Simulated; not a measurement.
# BH3SSeSi: one molecule under many settings

How do the results and run time of BH3SSeSi respond when the settings are drawn wide?

Computed with an electronic-structure code, Gaussian basis. Level: the settings change from run to run.

## Step 1: The molecule

An earlier PBE0-D4 in a triple-zeta def2 set relaxation fixed the geometry.

SMILES `B1S[SiH2][Se]1`, 7 atoms, charge 0, spin multiplicity 1.

Atoms are counted from 1 here; the program's logs count them from 0.

Bond lengths: B1–S2 1.806 Å, B1–Se4 1.955 Å, B1–H5 1.189 Å, S2–Si3 2.140 Å, Si3–Se4 2.273 Å, Si3–H6 1.483 Å, Si3–H7 1.483 Å. Angles: S2–B1–Se4 114.4°, S2–B1–H5 122.8°, Se4–B1–H5 122.7°, B1–S2–Si3 80.2°, S2–Si3–Se4 91.5°, S2–Si3–H6 113.1°, S2–Si3–H7 113.1°, Se4–Si3–H6 114.2°, Se4–Si3–H7 114.2°, H6–Si3–H7 109.8°, B1–Se4–Si3 73.9°.

Geometry (Å):

```xyz
7
charge 0, multiplicity 1
B    -1.2782    0.4960   -0.4701
S     0.3149    1.1916   -0.9591
Si    0.9830   -0.3785    0.3331
Se   -1.1563   -1.0216    0.7559
H    -2.3162    0.9252   -0.8613
H     1.7154    0.1193    1.5224
H     1.7988   -1.4000   -0.3668
```

## Step 2: r2SCANh/def2-SVP

This run has charge +1, multiplicity 2, atoms shaken by 0.15 Å, D3(BJ) dispersion.

File in.yaml:

```yaml
crystal:
  periodic: [false, false, false]
  atoms:
    - {symbol: B, position_ang: [-1.237293, 0.487941, -0.257823]}
    - {symbol: S, position_ang: [0.368511, 1.352612, -0.943400]}
    - {symbol: Si, position_ang: [1.045619, -0.197540, 0.425364]}
    - {symbol: Se, position_ang: [-0.974025, -1.015051, 0.676966]}
    - {symbol: H, position_ang: [-2.416626, 0.964166, -0.768863]}
    - {symbol: H, position_ang: [1.629895, -0.025470, 1.614632]}
    - {symbol: H, position_ang: [1.851396, -1.593303, -0.451512]}
basis:
  gaussian: {orbitals: def2-SVP}
total_charge: 1
magnetization: {spin_polarized: true, initial_magnetization: 1}
hamiltonian: {xc: {name: r2SCANh}, dispersion: d3bj}
```

On the command line:

```sh
dft run in.yaml --threads 2 --pin off --events-out ev --progress --plain --max-ram 4352MiB
```

What it wrote:

```text
Warning: the engine holds no damping parameters fitted to this dispersion correction and functional, so the run takes those fitted to r2scanh beside the three-body term, which d3bj leaves out (hamiltonian.dispersion, under Limitations)
Functional definition: r2SCANh
  name "r2SCANh"
  cite "Bursch, Neugebauer, Ehlert & Grimme, J. Chem. Phys. 156, 134105 (2022) doi:10.1063/5.0086040"
  cite "Furness, Kaplan, Ning, Perdew & Sun, J. Phys. Chem. Lett. 11, 8208 (2020) doi:10.1021/acs.jpclett.0c02405"
  cite "Furness, Kaplan, Ning, Perdew & Sun, J. Phys. Chem. Lett. 11, 9248 (2020) doi:10.1021/acs.jpclett.0c03077"
  parent r2scan
  parameter a = 0.1
  parameter k0 = 0.174
  parameter k1 = 0.065
  parameter a1 = 4.9479
  exchange = (1 - a)*r2scan_x(k0 = k0, k1 = k1, a1 = a1) + a*exact_x
  correlation = r2scan_c
934 factors; integrals over basis functions are off by at most 9.6e-4 eV
mean field evaluation 1: about -84759.2974 eV, gradient 2.0e1 eV
mean field evaluation 2: about -84754.6675 eV, gradient 3.2e1 eV
mean field evaluation 4: about -84761.9208 eV, gradient 5.5e0 eV
mean field evaluation 8: about -84762.1511 eV, gradient 3.3e-1 eV
mean field evaluation 16: about -84762.1567 eV, gradient 1.0e-2 eV
mean field evaluation 32: about -84762.1567 eV, gradient 3.2e-5 eV
mean field -84762.15665828 eV, -3114.9518033384 hartree, gradient 3.0e-6 eV, S^2 0.772267; 4 other end points of the search recorded, 0 dependent functions left out
reference -84762.15666755 eV, -3114.9518036793 hartree; 36, 35 occupied and 61, 62 virtual orbitals, 934 factors
Total energy: -84762.22689324 eV, -3114.9543844255 hartree
```

It took 17 s on 2 threads of Arm Neoverse V1, shared host.

⟨S²⟩ 0.772.

## Step 3: PBEsol/cc-pVTZ-DK

This run has multiplicity 3.

File in.yaml:

```yaml
crystal:
  periodic: [false, false, false]
  atoms:
    - {symbol: B, position_ang: [-1.278196, 0.496008, -0.470110]}
    - {symbol: S, position_ang: [0.314905, 1.191563, -0.959084]}
    - {symbol: Si, position_ang: [0.982954, -0.378541, 0.333121]}
    - {symbol: Se, position_ang: [-1.156323, -1.021650, 0.755851]}
    - {symbol: H, position_ang: [-2.316232, 0.925243, -0.861254]}
    - {symbol: H, position_ang: [1.715418, 0.119303, 1.522448]}
    - {symbol: H, position_ang: [1.798775, -1.400027, -0.366773]}
basis:
  gaussian: {orbitals: cc-pVTZ-DK}
magnetization: {spin_polarized: true, initial_magnetization: 2}
hamiltonian: {xc: {name: PBEsol}}
```

Launched as before.

What it wrote:

```text
Functional definition: PBEsol
  name "PBEsol"
  cite "Perdew et al., Phys. Rev. Lett. 100, 136406 (2008) doi:10.1103/PhysRevLett.100.136406"
  cite "Perdew, Burke & Ernzerhof, Phys. Rev. Lett. 77, 3865 (1996) doi:10.1103/PhysRevLett.77.3865"
  parent pbesol
  exchange = pbesol_x
  correlation = pbesol_c
1308 factors; their error is unknown
mean field evaluation 1: about -85497.2359 eV, gradient 3.5e1 eV
mean field evaluation 2: about -85462.4699 eV, gradient 6.9e1 eV
mean field evaluation 4: about -85499.3217 eV, gradient 2.3e1 eV
mean field evaluation 8: about -85504.2295 eV, gradient 8.6e-1 eV
mean field evaluation 16: about -85504.1821 eV, gradient 1.7e-3 eV
mean field evaluation 32: about -85502.9829 eV, gradient 6.1e0 eV
mean field evaluation 64: about -85502.3186 eV, gradient 9.4e-1 eV
mean field -85504.18208331 eV, -3142.2207347453 hartree, gradient 1.4e-5 eV, S^2 2.005864; 8 other end points of the search recorded, 0 dependent functions left out
reference -85504.18212383 eV, -3142.2207362345 hartree; 37, 35 occupied and 146, 148 virtual orbitals, 1308 factors
Total energy: -85504.18212383 eV, -3142.2207362345 hartree
Relativity: scalar
```

Run time: 22 s. Hardware: 2 threads of Arm Neoverse V1, shared host; peak memory 0.57 GiB.

⟨S²⟩ 2.006.

## Step 4: SVWN5/cc-pVTZ-DK

Set apart from the defaults: multiplicity 3, a grid of angular degree 11.

in.yaml, as its differences from that of step 3:

```diff
@@ -11,4 +11,4 @@
 basis:
-  gaussian: {orbitals: cc-pVTZ-DK}
+  gaussian: {orbitals: cc-pVTZ-DK, final_grid: {core_spheres: 5, valence_spheres: 4, degree: 11}}
 magnetization: {spin_polarized: true, initial_magnetization: 2}
-hamiltonian: {xc: {name: PBEsol}}
+hamiltonian: {xc: {name: SVWN5}}
```

Launched as before.

What it wrote, cut to the lines that bear on the results:

```text
Functional definition: SVWN5
  name "SVWN5"
  cite "Dirac, Proc. Camb. Phil. Soc. 26, 376 (1930) doi:10.1017/S0305004100016108"
  cite "Slater, Phys. Rev. 81, 385 (1951) doi:10.1103/PhysRev.81.385"
  cite "Vosko, Wilk & Nusair, Can. J. Phys. 58, 1200 (1980) doi:10.1139/p80-159"
[...]
1308 factors; their error is unknown
[...]
mean field -85430.28258394 eV, -3139.5049782343 hartree, gradient 4.7e-6 eV, S^2 2.003594; 10 other end points of the search recorded, 0 dependent functions left out
reference -85430.28262939 eV, -3139.5049799048 hartree; 37, 35 occupied and 146, 148 virtual orbitals, 1308 factors
Total energy: -85430.28262939 eV, -3139.5049799048 hartree
Relativity: scalar
```

It took 13 s on 2 threads of Arm Neoverse V1, shared host; peak memory 0.56 GiB.

⟨S²⟩ 2.004.

## Step 5: B2PLYP/def2-mTZVP

Options: charge +1, multiplicity 2, atoms shaken by 0.03 Å, high accuracy.

File in.yaml:

```yaml
crystal:
  periodic: [false, false, false]
  atoms:
    - {symbol: B, position_ang: [-1.243734, 0.526727, -0.400952]}
    - {symbol: S, position_ang: [0.342684, 1.251384, -0.933364]}
    - {symbol: Si, position_ang: [1.006370, -0.366698, 0.290313]}
    - {symbol: Se, position_ang: [-1.141598, -1.012823, 0.747417]}
    - {symbol: H, position_ang: [-2.349841, 0.868573, -0.824984]}
    - {symbol: H, position_ang: [1.745704, 0.041682, 1.524372]}
    - {symbol: H, position_ang: [1.859862, -1.380536, -0.407178]}
basis:
  gaussian: {orbitals: def2-mTZVP}
total_charge: 1
magnetization: {spin_polarized: true, initial_magnetization: 1}
hamiltonian: {xc: {name: B2PLYP}}
accuracy: high
output: {forces: true}
```

Same command.

What it wrote, cut to the lines that bear on the results:

```text
Functional definition: B2PLYP
  name "B2PLYP"
  cite "Grimme, J. Chem. Phys. 124, 034108 (2006) doi:10.1063/1.2148954"
  cite "Becke, Phys. Rev. A 38, 3098 (1988) doi:10.1103/PhysRevA.38.3098"
  cite "Lee, Yang & Parr, Phys. Rev. B 37, 785 (1988) doi:10.1103/PhysRevB.37.785"
[...]
2110 factors; integrals over basis functions are off by at most 4.6e-9 eV
[...]
mean field -84757.33834761 eV, -3114.7747336873 hartree, gradient 2.6e-8 eV, S^2 0.786585; 2 other end points of the search recorded, 0 dependent functions left out
20 core orbitals not correlated: weight in the atoms' cores, before any rotation towards them, 1.000 or more for the frozen orbitals, at most 0.000 for the correlated occupied ones
reference -84757.33837412 eV, -3114.7747346615 hartree; 16, 15 occupied and 72, 73 virtual orbitals, 2110 factors
second order -16.70500375 eV of doubles, -0.00000000 eV of singles
[...]
Total energy: -84761.84872513 eV, -3114.9404870041 hartree
Atom 0 at    -1.243734     0.526727    -0.400952 Å, force    -1.784275     1.394628    -1.670567 eV/Å
Atom 1 at     0.342684     1.251384    -0.933364 Å, force    -0.827302     0.121233    -0.039238 eV/Å
Atom 2 at     1.006370    -0.366698     0.290313 Å, force     2.675475    -0.896634     0.915912 eV/Å
Atom 3 at    -1.141598    -1.012823     0.747417 Å, force    -0.262956    -0.884825     0.669630 eV/Å
Atom 4 at    -2.349841     0.868573    -0.824984 Å, force     1.280200    -0.081088     0.463509 eV/Å
Atom 5 at     1.745704     0.041682     1.524372 Å, force    -0.473036     0.072001    -0.321317 eV/Å
Atom 6 at     1.859862    -1.380536    -0.407178 Å, force    -0.608105     0.274685    -0.017929 eV/Å
Dipole moment:     0.248176     0.023777    -0.022313 e Å
```

It took 50 s on 2 threads of Arm Neoverse V1, shared host; peak memory 0.9 GiB.

Largest force 2.967 eV/Å, ⟨S²⟩ 0.787.

## Step 6: PBE/aug-cc-pVDZ

This run has charge +1, multiplicity 2, density fitting with cc-pVTZ-jkfit.

File in.yaml:

```yaml
crystal:
  periodic: [false, false, false]
  atoms:
    - {symbol: B, position_ang: [-1.278196, 0.496008, -0.470110]}
    - {symbol: S, position_ang: [0.314905, 1.191563, -0.959084]}
    - {symbol: Si, position_ang: [0.982954, -0.378541, 0.333121]}
    - {symbol: Se, position_ang: [-1.156323, -1.021650, 0.755851]}
    - {symbol: H, position_ang: [-2.316232, 0.925243, -0.861254]}
    - {symbol: H, position_ang: [1.715418, 0.119303, 1.522448]}
    - {symbol: H, position_ang: [1.798775, -1.400027, -0.366773]}
basis:
  gaussian: {orbitals: aug-cc-pVDZ, fitting: {mean_field: cc-pVTZ-jkfit}}
total_charge: 1
magnetization: {spin_polarized: true, initial_magnetization: 1}
hamiltonian: {xc: {name: PBE}}
output: {forces: true}
```

Same command.

What it wrote, cut to the lines that bear on the results:

```text
Functional definition: PBE
  name "PBE"
  cite "Perdew, Burke & Ernzerhof, Phys. Rev. Lett. 77, 3865 (1996) doi:10.1103/PhysRevLett.77.3865"
  parent pbe
[...]
618 factors; integrals over basis functions are off by at most 2.3e-1 eV
[...]
mean field -84760.64465009 eV, -3114.8962380624 hartree, gradient 6.5e-5 eV, S^2 0.757234; 3 other end points of the search recorded, 0 dependent functions left out
[...]
reference -84760.64472683 eV, -3114.8962408825 hartree; 36, 35 occupied and 104, 105 virtual orbitals, 618 factors
Total energy: -84760.64472683 eV, -3114.8962408825 hartree
Atom 0 at    -1.278196     0.496008    -0.470110 Å, force    -0.633296     0.641033    -0.543687 eV/Å
Atom 1 at     0.314905     1.191563    -0.959084 Å, force    -0.202877     0.760882    -0.620788 eV/Å
Atom 2 at     0.982954    -0.378541     0.333121 Å, force     2.045831    -0.575144     0.552818 eV/Å
Atom 3 at    -1.156323    -1.021650     0.755851 Å, force    -0.916711    -0.773343     0.581562 eV/Å
Atom 4 at    -2.316232     0.925243    -0.861254 Å, force    -0.207999     0.045928    -0.046073 eV/Å
Atom 5 at     1.715418     0.119303     1.522448 Å, force    -0.054874     0.175946     0.318641 eV/Å
Atom 6 at     1.798775    -1.400027    -0.366773 Å, force    -0.030073    -0.275301    -0.242473 eV/Å
Dipole moment:     0.237706     0.052985    -0.032113 e Å
```

It took 9.5 s on 2 threads of Arm Neoverse V1, shared host.

Largest force 2.196 eV/Å, ⟨S²⟩ 0.757.

## Step 7: revPBE0/pcseg-2

This run has D4 dispersion, high accuracy.

in.yaml, as its differences from that of step 6:

```diff
@@ -11,6 +11,5 @@
 basis:
-  gaussian: {orbitals: aug-cc-pVDZ, fitting: {mean_field: cc-pVTZ-jkfit}}
-total_charge: 1
-magnetization: {spin_polarized: true, initial_magnetization: 1}
-hamiltonian: {xc: {name: PBE}}
+  gaussian: {orbitals: pcseg-2}
+hamiltonian: {xc: {name: revPBE0}, dispersion: d4}
+accuracy: high
 output: {forces: true}
```

The command is unchanged.

What it wrote, cut to the lines that bear on the results:

```text
Functional definition: revPBE0
  name "revPBE0"
  cite "Zhang & Yang, Phys. Rev. Lett. 80, 890 (1998) doi:10.1103/PhysRevLett.80.890"
  cite "Adamo & Barone, J. Chem. Phys. 110, 6158 (1999) doi:10.1063/1.478522"
  cite "Perdew, Burke & Ernzerhof, Phys. Rev. Lett. 77, 3865 (1996) doi:10.1103/PhysRevLett.77.3865"
[...]
3177 factors; integrals over basis functions are off by at most 7.5e-9 eV
[...]
mean field -84784.54562956 eV, -3115.7745828572 hartree, gradient 5.2e-8 eV, S^2 0.000000; 0 other end points of the search recorded, 0 dependent functions left out
[...]
reference -84784.54563306 eV, -3115.7745829857 hartree; 36, 36 occupied and 147, 147 virtual orbitals, 3177 factors
Total energy: -84785.12802726 eV, -3115.7959855779 hartree
Atom 0 at    -1.278196     0.496008    -0.470110 Å, force    -0.088070     0.046184    -0.041147 eV/Å
Atom 1 at     0.314905     1.191563    -0.959084 Å, force     0.054927     0.050594    -0.038241 eV/Å
Atom 2 at     0.982954    -0.378541     0.333121 Å, force     0.062941    -0.014791     0.014622 eV/Å
Atom 3 at    -1.156323    -1.021650     0.755851 Å, force    -0.036642    -0.076443     0.059904 eV/Å
Atom 4 at    -2.316232     0.925243    -0.861254 Å, force     0.018467    -0.009539     0.008561 eV/Å
Atom 5 at     1.715418     0.119303     1.522448 Å, force    -0.005520    -0.003744    -0.008985 eV/Å
Atom 6 at     1.798775    -1.400027    -0.366773 Å, force    -0.006103     0.007739     0.005287 eV/Å
Dipole moment:     0.202709    -0.094164     0.084688 e Å
```

Wall time 24 s (2 threads of Arm Neoverse V1, shared host); peak memory 0.97 GiB.

Largest force 0.108 eV/Å, dipole 1.15 D.

## Step 8: wB97/def2-TZVPP

Options: charge +1, multiplicity 2, atoms shaken by 0.15 Å.

File in.yaml:

```yaml
crystal:
  periodic: [false, false, false]
  atoms:
    - {symbol: B, position_ang: [-1.498556, 0.441840, -0.651693]}
    - {symbol: S, position_ang: [0.082849, 0.871880, -1.019536]}
    - {symbol: Si, position_ang: [1.206226, -0.204851, 0.270632]}
    - {symbol: Se, position_ang: [-1.121303, -0.797590, 0.649763]}
    - {symbol: H, position_ang: [-2.060063, 0.839624, -0.914833]}
    - {symbol: H, position_ang: [1.597222, -0.017920, 1.293540]}
    - {symbol: H, position_ang: [1.816276, -1.537760, -0.354278]}
basis:
  gaussian: {orbitals: def2-TZVPP}
total_charge: 1
magnetization: {spin_polarized: true, initial_magnetization: 1}
hamiltonian: {xc: {name: wB97}}
output: {forces: true}
```

Same command.

What it wrote, cut to the lines that bear on the results:

```text
Functional definition: wB97
  name "wB97"
  cite "Chai & Head-Gordon, J. Chem. Phys. 128, 084106 (2008) doi:10.1063/1.2834918"
  cite "Becke, J. Chem. Phys. 107, 8554 (1997) doi:10.1063/1.475007"
[...]
  # The coefficients of nought are those of the uniform gas.
[...]
      + integral(e_c_pw_opposite_spin*poly(b97_u_opposite, 1, cos1, cos2, cos3, cos4))
1305 factors; their error is unknown
386 factors; integrals over basis functions are off by at most 2.5e-5 eV
[...]
mean field -84775.56071925 eV, -3115.4443934935 hartree, gradient 8.9e-6 eV, S^2 0.761083; 2 other end points of the search recorded, 0 dependent functions left out
[...]
reference -84775.56070831 eV, -3115.4443930915 hartree; 36, 35 occupied and 169, 170 virtual orbitals, 1305 factors
Total energy: -84775.56070831 eV, -3115.4443930915 hartree
Atom 0 at    -1.498556     0.441840    -0.651693 Å, force    27.957383   -20.324195    14.960405 eV/Å
Atom 1 at     0.082849     0.871880    -1.019536 Å, force     3.092336     2.697945    -3.102140 eV/Å
Atom 2 at     1.206226    -0.204851     0.270632 Å, force    -4.858778    -7.096819   -13.609817 eV/Å
Atom 3 at    -1.121303    -0.797590     0.649763 Å, force    -0.026732    -1.841555     1.239493 eV/Å
Atom 4 at    -2.060063     0.839624    -0.914833 Å, force   -31.472150    20.978040   -14.577133 eV/Å
Atom 5 at     1.597222    -0.017920     1.293540 Å, force     5.795940     3.781990    14.591526 eV/Å
Atom 6 at     1.816276    -1.537760    -0.354278 Å, force    -0.487999     1.804593     0.497665 eV/Å
Dipole moment:     0.539852     0.209897    -0.024238 e Å
```

Wall time 59 s (2 threads of Arm Neoverse V1, shared host); peak memory 0.94 GiB.

Largest force 40.535 eV/Å, ⟨S²⟩ 0.761.

## Step 9: revPBE/STO-3G

This run has D3(BJ) dispersion.

File in.yaml:

```yaml
crystal:
  periodic: [false, false, false]
  atoms:
    - {symbol: B, position_ang: [-1.278196, 0.496008, -0.470110]}
    - {symbol: S, position_ang: [0.314905, 1.191563, -0.959084]}
    - {symbol: Si, position_ang: [0.982954, -0.378541, 0.333121]}
    - {symbol: Se, position_ang: [-1.156323, -1.021650, 0.755851]}
    - {symbol: H, position_ang: [-2.316232, 0.925243, -0.861254]}
    - {symbol: H, position_ang: [1.715418, 0.119303, 1.522448]}
    - {symbol: H, position_ang: [1.798775, -1.400027, -0.366773]}
basis:
  gaussian: {orbitals: STO-3G}
hamiltonian: {xc: {name: revPBE}, dispersion: d3bj}
output: {forces: true}
```

The command is unchanged.

What it wrote, cut to the lines that bear on the results:

```text
Functional definition: revPBE
  name "revPBE"
  cite "Zhang & Yang, Phys. Rev. Lett. 80, 890 (1998) doi:10.1103/PhysRevLett.80.890"
  cite "Perdew, Burke & Ernzerhof, Phys. Rev. Lett. 77, 3865 (1996) doi:10.1103/PhysRevLett.77.3865"
[...]
481 factors; integrals over basis functions are off by at most 3.1e-5 eV
[...]
mean field -83835.34800224 eV, -3080.8922134424 hartree, gradient 5.0e-5 eV, S^2 0.000000; 0 other end points of the search recorded, 0 dependent functions left out
[...]
reference -83835.34802670 eV, -3080.8922143413 hartree; 36, 36 occupied and 8, 8 virtual orbitals, 481 factors
Total energy: -83835.88692538 eV, -3080.9120185025 hartree
Atom 0 at    -1.278196     0.496008    -0.470110 Å, force    -0.315792     0.092231    -0.088278 eV/Å
Atom 1 at     0.314905     1.191563    -0.959084 Å, force    -0.772145    -0.036316    -0.004900 eV/Å
Atom 2 at     0.982954    -0.378541     0.333121 Å, force     1.277347    -0.531002     0.483412 eV/Å
Atom 3 at    -1.156323    -1.021650     0.755851 Å, force    -0.205368     0.483323    -0.397735 eV/Å
Atom 4 at    -2.316232     0.925243    -0.861254 Å, force     0.370661    -0.109067     0.104212 eV/Å
Atom 5 at     1.715418     0.119303     1.522448 Å, force    -0.163749    -0.197915    -0.357131 eV/Å
Atom 6 at     1.798775    -1.400027    -0.366773 Å, force    -0.190954     0.298747     0.260419 eV/Å
Dipole moment:     0.501600    -0.017965     0.036617 e Å
```

Run time: 0.9 s. Hardware: 2 threads of Arm Neoverse V1, shared host.

Largest force 1.465 eV/Å, dipole 2.42 D.

## Step 10: CCSD(T)/STO-3G

Options: charge +1, multiplicity 2, 1 DIIS vectors, the search for lower states set to full.

in.yaml, as its differences from that of step 9:

```diff
@@ -12,3 +12,6 @@
   gaussian: {orbitals: STO-3G}
-hamiltonian: {xc: {name: revPBE}, dispersion: d3bj}
-output: {forces: true}
+total_charge: 1
+magnetization: {spin_polarized: true, initial_magnetization: 1}
+hamiltonian: {xc: {name: HF}}
+correlation: {method: ccsd_t, diis_vectors: 1}
+scf: {lower_state_search: full}
```

The command is unchanged.

What it wrote, cut to the lines that bear on the results:

```text
Functional definition: HF
  name "HF"
  cite "Fock, Z. Phys. 61, 126 (1930) doi:10.1007/BF01340294"
  parent pbe
[...]
480 factors; integrals over basis functions are off by at most 3.1e-5 eV
[...]
mean field -83765.70241020 eV, -3078.3327851426 hartree, gradient 1.1e-6 eV, S^2 0.923107; 13 other end points of the search recorded, 0 dependent functions left out
determinant -83765.70241020 eV, -3078.3327851426 hartree, with singles and doubles -83770.44533177 eV, -3078.5070842952 hartree
determinant -83764.50753426 eV, -3078.2888742616 hartree, with singles and doubles -83769.09080195 eV, -3078.4573062426 hartree
determinant -83763.66266222 eV, -3078.2578257868 hartree, with singles and doubles -83768.67970604 eV, -3078.4421987465 hartree
determinant -83763.07521231 eV, -3078.2362374009 hartree, with singles and doubles -83767.85353101 eV, -3078.4118373742 hartree
20 core orbitals not correlated: weight in the atoms' cores, before any rotation towards them, 0.999 or more for the frozen orbitals, at most 0.000 for the correlated occupied ones
reference -83765.70241020 eV, -3078.3327851426 hartree; 16, 15 occupied and 8, 9 virtual orbitals, 480 factors
second order -3.58107346 eV of doubles, -0.00000000 eV of singles
cycle   1  -4.74286352 eV  change    5.8e-5 eV  update   1.1e-3
[...]
cycle   9  -4.74357591 eV  change   -1.2e-5 eV  update   2.1e-5
perturbative correction -0.12257754 eV, -0.0045046416 hartree
Total energy: -83770.56856366 eV, -3078.5116129838 hartree
```

Wall time 3.8 s (2 threads of Arm Neoverse V1, shared host).

⟨S²⟩ 0.923, T1 0.020. The spin excess of 0.17 shows a contaminated determinant.

## Step 11: The runs in one table

| level | charge | multiplicity | geometry | functions | energy (eV) | time |
| --- | --- | --- | --- | --- | --- | --- |
| r2SCANh/def2-SVP | 1 | 2 | shaken | 97 | -84762.227 | 17 s |
| PBEsol/cc-pVTZ-DK | 0 | 3 | relaxed | 183 | -85504.182 | 22 s |
| SVWN5/cc-pVTZ-DK | 0 | 3 | relaxed | 183 | -85430.283 | 13 s |
| B2PLYP/def2-mTZVP | 1 | 2 | shaken | 108 | -84761.849 | 50 s |
| PBE/aug-cc-pVDZ | 1 | 2 | relaxed | 140 | -84760.645 | 9.5 s |
| revPBE0/pcseg-2 | 0 | 1 | relaxed | 183 | -84785.128 | 24 s |
| wB97/def2-TZVPP | 1 | 2 | shaken | 205 | -84775.561 | 59 s |
| revPBE/STO-3G | 0 | 1 | relaxed | 44 | -83835.887 | 0.9 s |
| CCSD(T)/STO-3G | 1 | 2 | relaxed | 44 | -83770.569 | 3.8 s |

## Step 12: What came out

| quantity | value |
| --- | --- |
| runs | 9 |
| quickest | revPBE/STO-3G, 0.9 s |
| slowest | wB97/def2-TZVPP, 59 s |
| spread of total energies, same state and geometry | 949.2 eV |
| dipole, same state and geometry | 1.15 to 2.42 D |

**Reading.** Run time spans a factor of 65, from revPBE/STO-3G to wB97/def2-TZVPP. The jobs differ in tasks and options as well as level. The totals spread over 949 eV; they can't be compared across methods or bases. At the PBE0-D4/def2-TZVP geometry and in the same state, runs without warnings or point charges leave forces up to 1.47 eV/Å (revPBE/STO-3G).
